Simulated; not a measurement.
**AsH₂+ (triplet): correlated methods under varied settings at distance As1–H2 = 1.379 Å**

Aim: run AsH₂+ (triplet) at one geometry under a spread of methods and options, and see what each costs and gives.

Method: the settings change from run to run; program: unnamed code, Gaussian basis.

14 further runs of the same task are left out: 12 that didn't finish, 2 set aside as unsound or not needed.

## Step 1: The geometry

The geometry derives from a PBE0/def2-TZVP stationary point (not a proven minimum). One bond is set to the value named and the two fragments are kept rigid. No spin-orbit coupling is included. 

3 atoms, charge 1, spin multiplicity 3.

Atoms are counted from 1 here; the program's logs count them from 0.

Bond lengths: As1–H2 1.379 Å, As1–H3 1.511 Å. Angles: H2–As1–H3 122.3°.

As a file:

```xyz
3
AsH2
As    0.00000   -0.01826   -0.00152
H     0.00000    0.64679   -1.20956
H     0.00000    0.71063    1.32249
```

## Step 2: HF/aug-cc-pVDZ

The input, in.yaml:

```yaml
crystal:
  periodic: [false, false, false]
  atoms:
    - {symbol: As, position_ang: [0.000000, -0.018262, -0.001519]}
    - {symbol: H, position_ang: [0.000000, 0.646787, -1.209556]}
    - {symbol: H, position_ang: [0.000000, 0.710633, 1.322492]}
basis:
  gaussian: {orbitals: aug-cc-pVDZ}
total_charge: 1
magnetization: {spin_polarized: true, initial_magnetization: 2}
hamiltonian: {xc: hf}
scf: {lower_state_search: light}
output: {forces: true, orbitals: {seedname: orbitals}}
```

On the command line:

```console
dft run in.yaml --threads 1 --pin off --events-out ev --progress --plain --max-ram 2393MiB
```

Output:

```text
Functional definition: HF
  name "HF"
  cite "Fock, Z. Phys. 61, 126 (1930) doi:10.1007/BF01340294"
  parent pbe
  exchange = exact_x
  correlation = 0
592 factors; integrals over basis functions are off by at most 9.6e-4 eV
mean field evaluation 1: about -60816.0134 eV, gradient 6.9e0 eV
mean field evaluation 2: about -60816.0134 eV, gradient 6.9e0 eV
mean field evaluation 4: about -60816.5331 eV, gradient 7.5e-1 eV
mean field evaluation 8: about -60816.5447 eV, gradient 2.2e-3 eV
mean field -60816.54474050 eV, -2234.9667962786 hartree, gradient 1.6e-5 eV, S^2 2.006624; 0 other end points of the search recorded, 0 dependent functions left out
the calculation of the forces begins
reference -60816.54474050 eV, -2234.9667962786 hartree; 18, 16 occupied and 36, 38 virtual orbitals, 592 factors
Total energy: -60816.54474050 eV, -2234.9667962786 hartree
Atom 0 at     0.000000    -0.018262    -0.001519 Å, force    -0.000000    -1.314379     3.136692 eV/Å
Atom 1 at     0.000000     0.646787    -1.209556 Å, force     0.000000     1.520792    -2.754331 eV/Å
Atom 2 at     0.000000     0.710633     1.322492 Å, force     0.000000    -0.206413    -0.382361 eV/Å
Dipole moment:    -0.000000     0.114777     0.022280 e Å
```

Run time: 2.6 s. Hardware: 1 thread of Intel Xeon at 2.50GHz, shared host.

From the report: ⟨S²⟩ of the determinant 2.007 (pure triplet: 2.00).

## Step 3: MRCISD+Q(relaxed)(4,6)/cc-pVDZ

The input, in.yaml:

```yaml
crystal:
  periodic: [false, false, false]
  atoms:
    - {symbol: As, position_ang: [0.000000, -0.018262, -0.001519]}
    - {symbol: H, position_ang: [0.000000, 0.646787, -1.209556]}
    - {symbol: H, position_ang: [0.000000, 0.710633, 1.322492]}
basis:
  gaussian: {orbitals: cc-pVDZ, point_charges: [{charge: -0.50, position_ang: [4.212, -0.254, 0.081]}]}
total_charge: 1
magnetization: {spin_polarized: false, initial_magnetization: 2}
correlation: {method: fic_mrcisd_q_relaxed, electrons: valence, active_space: {window: {electrons: 4, orbitals: 6}}}
```

Same command.

Output, shortened:

```text
Functional definition: HF
  name "HF"
  cite "Fock, Z. Phys. 61, 126 (1930) doi:10.1007/BF01340294"
  parent pbe
[...]
415 factors; integrals over basis functions are off by at most 1.2e-3 eV
[...]
mean field -60818.09390745 eV, -2235.0237271142 hartree, gradient 2.6e-6 eV, S^2 2.000000; 0 other end points of the search recorded, 0 dependent functions left out
reference -60818.09390745 eV, -2235.0237271142 hartree; 18, 16 occupied and 19, 21 virtual orbitals, 415 factors
state -60818.83709102 eV, -2235.0510386066 hartree
contracted CI cycle   1: correlation 0.00000000 eV, 0.0000000000 hartree, residual 1.29e1 eV
contracted CI cycle   2: correlation -2.17547700 eV, -0.0799473051 hartree, residual 2.86e0 eV
contracted CI cycle   3: correlation -2.29352192 eV, -0.0842853760 hartree, residual 8.46e-1 eV
contracted CI cycle   4: correlation -2.30635554 eV, -0.0847570028 hartree, residual 3.16e-1 eV
contracted CI cycle   5: correlation -2.30809025 eV, -0.0848207523 hartree, residual 1.22e-1 eV
contracted CI cycle   6: correlation -2.30834573 eV, -0.0848301409 hartree, residual 4.39e-2 eV
contracted CI cycle   7: correlation -2.30837850 eV, -0.0848313453 hartree, residual 1.66e-2 eV
contracted CI cycle   8: correlation -2.30838350 eV, -0.0848315288 hartree, residual 6.89e-3 eV
contracted CI cycle   9: correlation -2.30838443 eV, -0.0848315631 hartree, residual 2.96e-3 eV
contracted CI cycle  10: correlation -2.30838459 eV, -0.0848315690 hartree, residual 1.21e-3 eV
state -60818.83709102 eV, -2235.0510386066 hartree; corrected -60821.24576195 eV, -2235.1395556307 hartree
Total energy: -60821.24576195 eV, -2235.1395556307 hartree
```

It took 6.5 s on 1 thread of Intel Xeon at 2.50GHz, shared host.

From the report: 225 determinants; active occupations 1.97, 1.00, 1.00, 0.02, 0.01, 0.00.

## Step 4: CCSD(T) on ROHF/cc-pVDZ

The input, in.yaml:

```yaml
crystal:
  periodic: [false, false, false]
  atoms:
    - {symbol: As, position_ang: [0.000000, -0.018262, -0.001519]}
    - {symbol: H, position_ang: [0.000000, 0.646787, -1.209556]}
    - {symbol: H, position_ang: [0.000000, 0.710633, 1.322492]}
basis:
  gaussian: {orbitals: cc-pVDZ}
total_charge: 1
magnetization: {spin_polarized: false, initial_magnetization: 2}
correlation: {method: ccsd_t, electrons: outside_noble_gas}
accuracy: high
```

Same command.

Output, shortened:

```text
Functional definition: HF
  name "HF"
  cite "Fock, Z. Phys. 61, 126 (1930) doi:10.1007/BF01340294"
  parent pbe
[...]
715 factors; integrals over basis functions are off by at most 4.5e-9 eV
[...]
mean field -60816.42645024 eV, -2234.9624491919 hartree, gradient 8.5e-9 eV, S^2 2.000000; 0 other end points of the search recorded, 0 dependent functions left out
14 core orbitals not correlated: weight in the atoms' cores, before any rotation towards them, 1.000 or more for the frozen orbitals, at most 0.000 for the correlated occupied ones
reference -60816.42645024 eV, -2234.9624491919 hartree; 4, 2 occupied and 19, 21 virtual orbitals, 715 factors
second order -2.01241107 eV of doubles, -0.04102949 eV of singles
cycle   1  -2.45778214 eV  change   -4.0e-1 eV  update   4.6e-2
[...]
cycle  21  -2.61534213 eV  change   3.8e-10 eV  update  4.7e-10
perturbative correction -0.04943921 eV, -0.0018168573 hartree
Total energy: -60819.09123157 eV, -2235.0603780996 hartree
```

Run time: 3.5 s. Hardware: 1 thread of Intel Xeon at 2.50GHz, shared host.

From the report: correlation -2.6648 eV; T1 0.017; largest double amplitude 0.05.

## Step 5: MRCISD+Q(relaxed)(6,6)/cc-pVDZ

in.yaml: that of step 4 with these lines changed.

```diff
@@ -10,3 +10,3 @@
 magnetization: {spin_polarized: false, initial_magnetization: 2}
-correlation: {method: ccsd_t, electrons: outside_noble_gas}
-accuracy: high
+hamiltonian: {pseudopotentials: {relativity: scalar}}
+correlation: {method: fic_mrcisd_q_relaxed, electrons: valence, active_space: {window: {electrons: 6, orbitals: 6}, states: [{multiplicity: 3, weights: [0.5, 0.5]}, {multiplicity: 5, weights: [1]}]}}
```

Same command.

Output:

```text
Functional definition: HF
  name "HF"
  cite "Fock, Z. Phys. 61, 126 (1930) doi:10.1007/BF01340294"
  parent pbe
  exchange = exact_x
  correlation = 0
705 factors; integrals over basis functions are off by at most 2.2e-7 eV
mean field evaluation 1: about -61343.9638 eV, gradient 7.5e0 eV
mean field evaluation 2: about -61343.9743 eV, gradient 7.5e0 eV
mean field evaluation 4: about -61344.3910 eV, gradient 4.5e-1 eV
mean field evaluation 8: about -61344.3952 eV, gradient 2.6e-4 eV
mean field -61344.39518442 eV, -2254.3649423029 hartree, gradient 3.1e-6 eV, S^2 2.000000; 0 other end points of the search recorded, 0 dependent functions left out
reference -61344.39518442 eV, -2254.3649423029 hartree; 18, 16 occupied and 19, 21 virtual orbitals, 705 factors
state -61345.05393571 eV, -2254.3891509664 hartree
state -61340.00448673 eV, -2254.2035871388 hartree
contracted CI cycle   1: correlation -0.00000000 eV, -0.0000000000 hartree, residual 1.31e1 eV
contracted CI cycle   2: correlation -2.29938409 eV, -0.0845008066 hartree, residual 2.74e0 eV
contracted CI cycle   3: correlation -2.39916551 eV, -0.0881677064 hartree, residual 6.44e-1 eV
contracted CI cycle   4: correlation -2.40567744 eV, -0.0884070153 hartree, residual 1.97e-1 eV
contracted CI cycle   5: correlation -2.40636797 eV, -0.0884323916 hartree, residual 7.36e-2 eV
contracted CI cycle   6: correlation -2.40647281 eV, -0.0884362447 hartree, residual 2.85e-2 eV
contracted CI cycle   7: correlation -2.40648679 eV, -0.0884367583 hartree, residual 1.16e-2 eV
contracted CI cycle   8: correlation -2.40648917 eV, -0.0884368460 hartree, residual 4.14e-3 eV
contracted CI cycle   9: correlation -2.40648948 eV, -0.0884368572 hartree, residual 1.53e-3 eV
state -61345.05393571 eV, -2254.3891509664 hartree; corrected -61347.56439918 eV, -2254.4814087971 hartree
contracted CI cycle   1: correlation -0.00000000 eV, -0.0000000000 hartree, residual 1.28e1 eV
contracted CI cycle   2: correlation -2.40839434 eV, -0.0885068596 hartree, residual 2.66e0 eV
contracted CI cycle   3: correlation -2.51781476 eV, -0.0925279858 hartree, residual 1.20e0 eV
contracted CI cycle   4: correlation -2.49882923 eV, -0.0918302803 hartree, residual 1.10e0 eV
contracted CI cycle   5: correlation -2.51842399 eV, -0.0925503747 hartree, residual 5.10e-1 eV
contracted CI cycle   6: correlation -2.52208589 eV, -0.0926849468 hartree, residual 1.81e-1 eV
contracted CI cycle   7: correlation -2.52295419 eV, -0.0927168564 hartree, residual 1.40e-1 eV
contracted CI cycle   8: correlation -2.52267156 eV, -0.0927064700 hartree, residual 1.04e-1 eV
contracted CI cycle   9: correlation -2.52289515 eV, -0.0927146866 hartree, residual 4.71e-2 eV
contracted CI cycle  10: correlation -2.52294274 eV, -0.0927164356 hartree, residual 3.15e-2 eV
contracted CI cycle  11: correlation -2.52298662 eV, -0.0927180481 hartree, residual 3.93e-2 eV
contracted CI cycle  12: correlation -2.52295470 eV, -0.0927168750 hartree, residual 2.21e-2 eV
contracted CI cycle  13: correlation -2.52296290 eV, -0.0927171766 hartree, residual 9.24e-3 eV
contracted CI cycle  14: correlation -2.52296469 eV, -0.0927172424 hartree, residual 4.11e-3 eV
contracted CI cycle  15: correlation -2.52296428 eV, -0.0927172271 hartree, residual 7.53e-3 eV
contracted CI cycle  16: correlation -2.52296490 eV, -0.0927172501 hartree, residual 2.24e-3 eV
contracted CI cycle  17: correlation -2.52296498 eV, -0.0927172530 hartree, residual 1.27e-3 eV
state -61340.00448673 eV, -2254.2035871388 hartree; corrected -61342.66239546 eV, -2254.3012634831 hartree
state -61336.40015513 eV, -2254.0711303957 hartree
contracted CI cycle   1: correlation 0.00000000 eV, 0.0000000000 hartree, residual 1.21e1 eV
contracted CI cycle   2: correlation -2.09341003 eV, -0.0769313996 hartree, residual 2.48e0 eV
contracted CI cycle   3: correlation -2.18045762 eV, -0.0801303397 hartree, residual 7.12e-1 eV
contracted CI cycle   4: correlation -2.19056598 eV, -0.0805018150 hartree, residual 2.92e-1 eV
contracted CI cycle   5: correlation -2.19260204 eV, -0.0805766388 hartree, residual 1.52e-1 eV
contracted CI cycle   6: correlation -2.19317562 eV, -0.0805977174 hartree, residual 7.85e-2 eV
contracted CI cycle   7: correlation -2.19337643 eV, -0.0806050972 hartree, residual 5.44e-2 eV
contracted CI cycle   8: correlation -2.19344678 eV, -0.0806076824 hartree, residual 2.42e-2 eV
contracted CI cycle   9: correlation -2.19346079 eV, -0.0806081974 hartree, residual 1.09e-2 eV
contracted CI cycle  10: correlation -2.19346279 eV, -0.0806082709 hartree, residual 3.47e-3 eV
contracted CI cycle  11: correlation -2.19346301 eV, -0.0806082790 hartree, residual 1.33e-3 eV
state -61336.40015513 eV, -2254.0711303957 hartree; corrected -61338.69426903 eV, -2254.1554375266 hartree
Total energy: -61341.90383317 eV, -2254.2733868334 hartree
Relativity: scalar
```

It took 9 s on 1 thread of Intel Xeon at 2.50GHz, shared host.

From the report: 200 determinants; active occupations (of the averaged states) 1.97, 1.25, 1.23, 1.00, 0.52, 0.03.

(Part 1 of 2 ends here.)
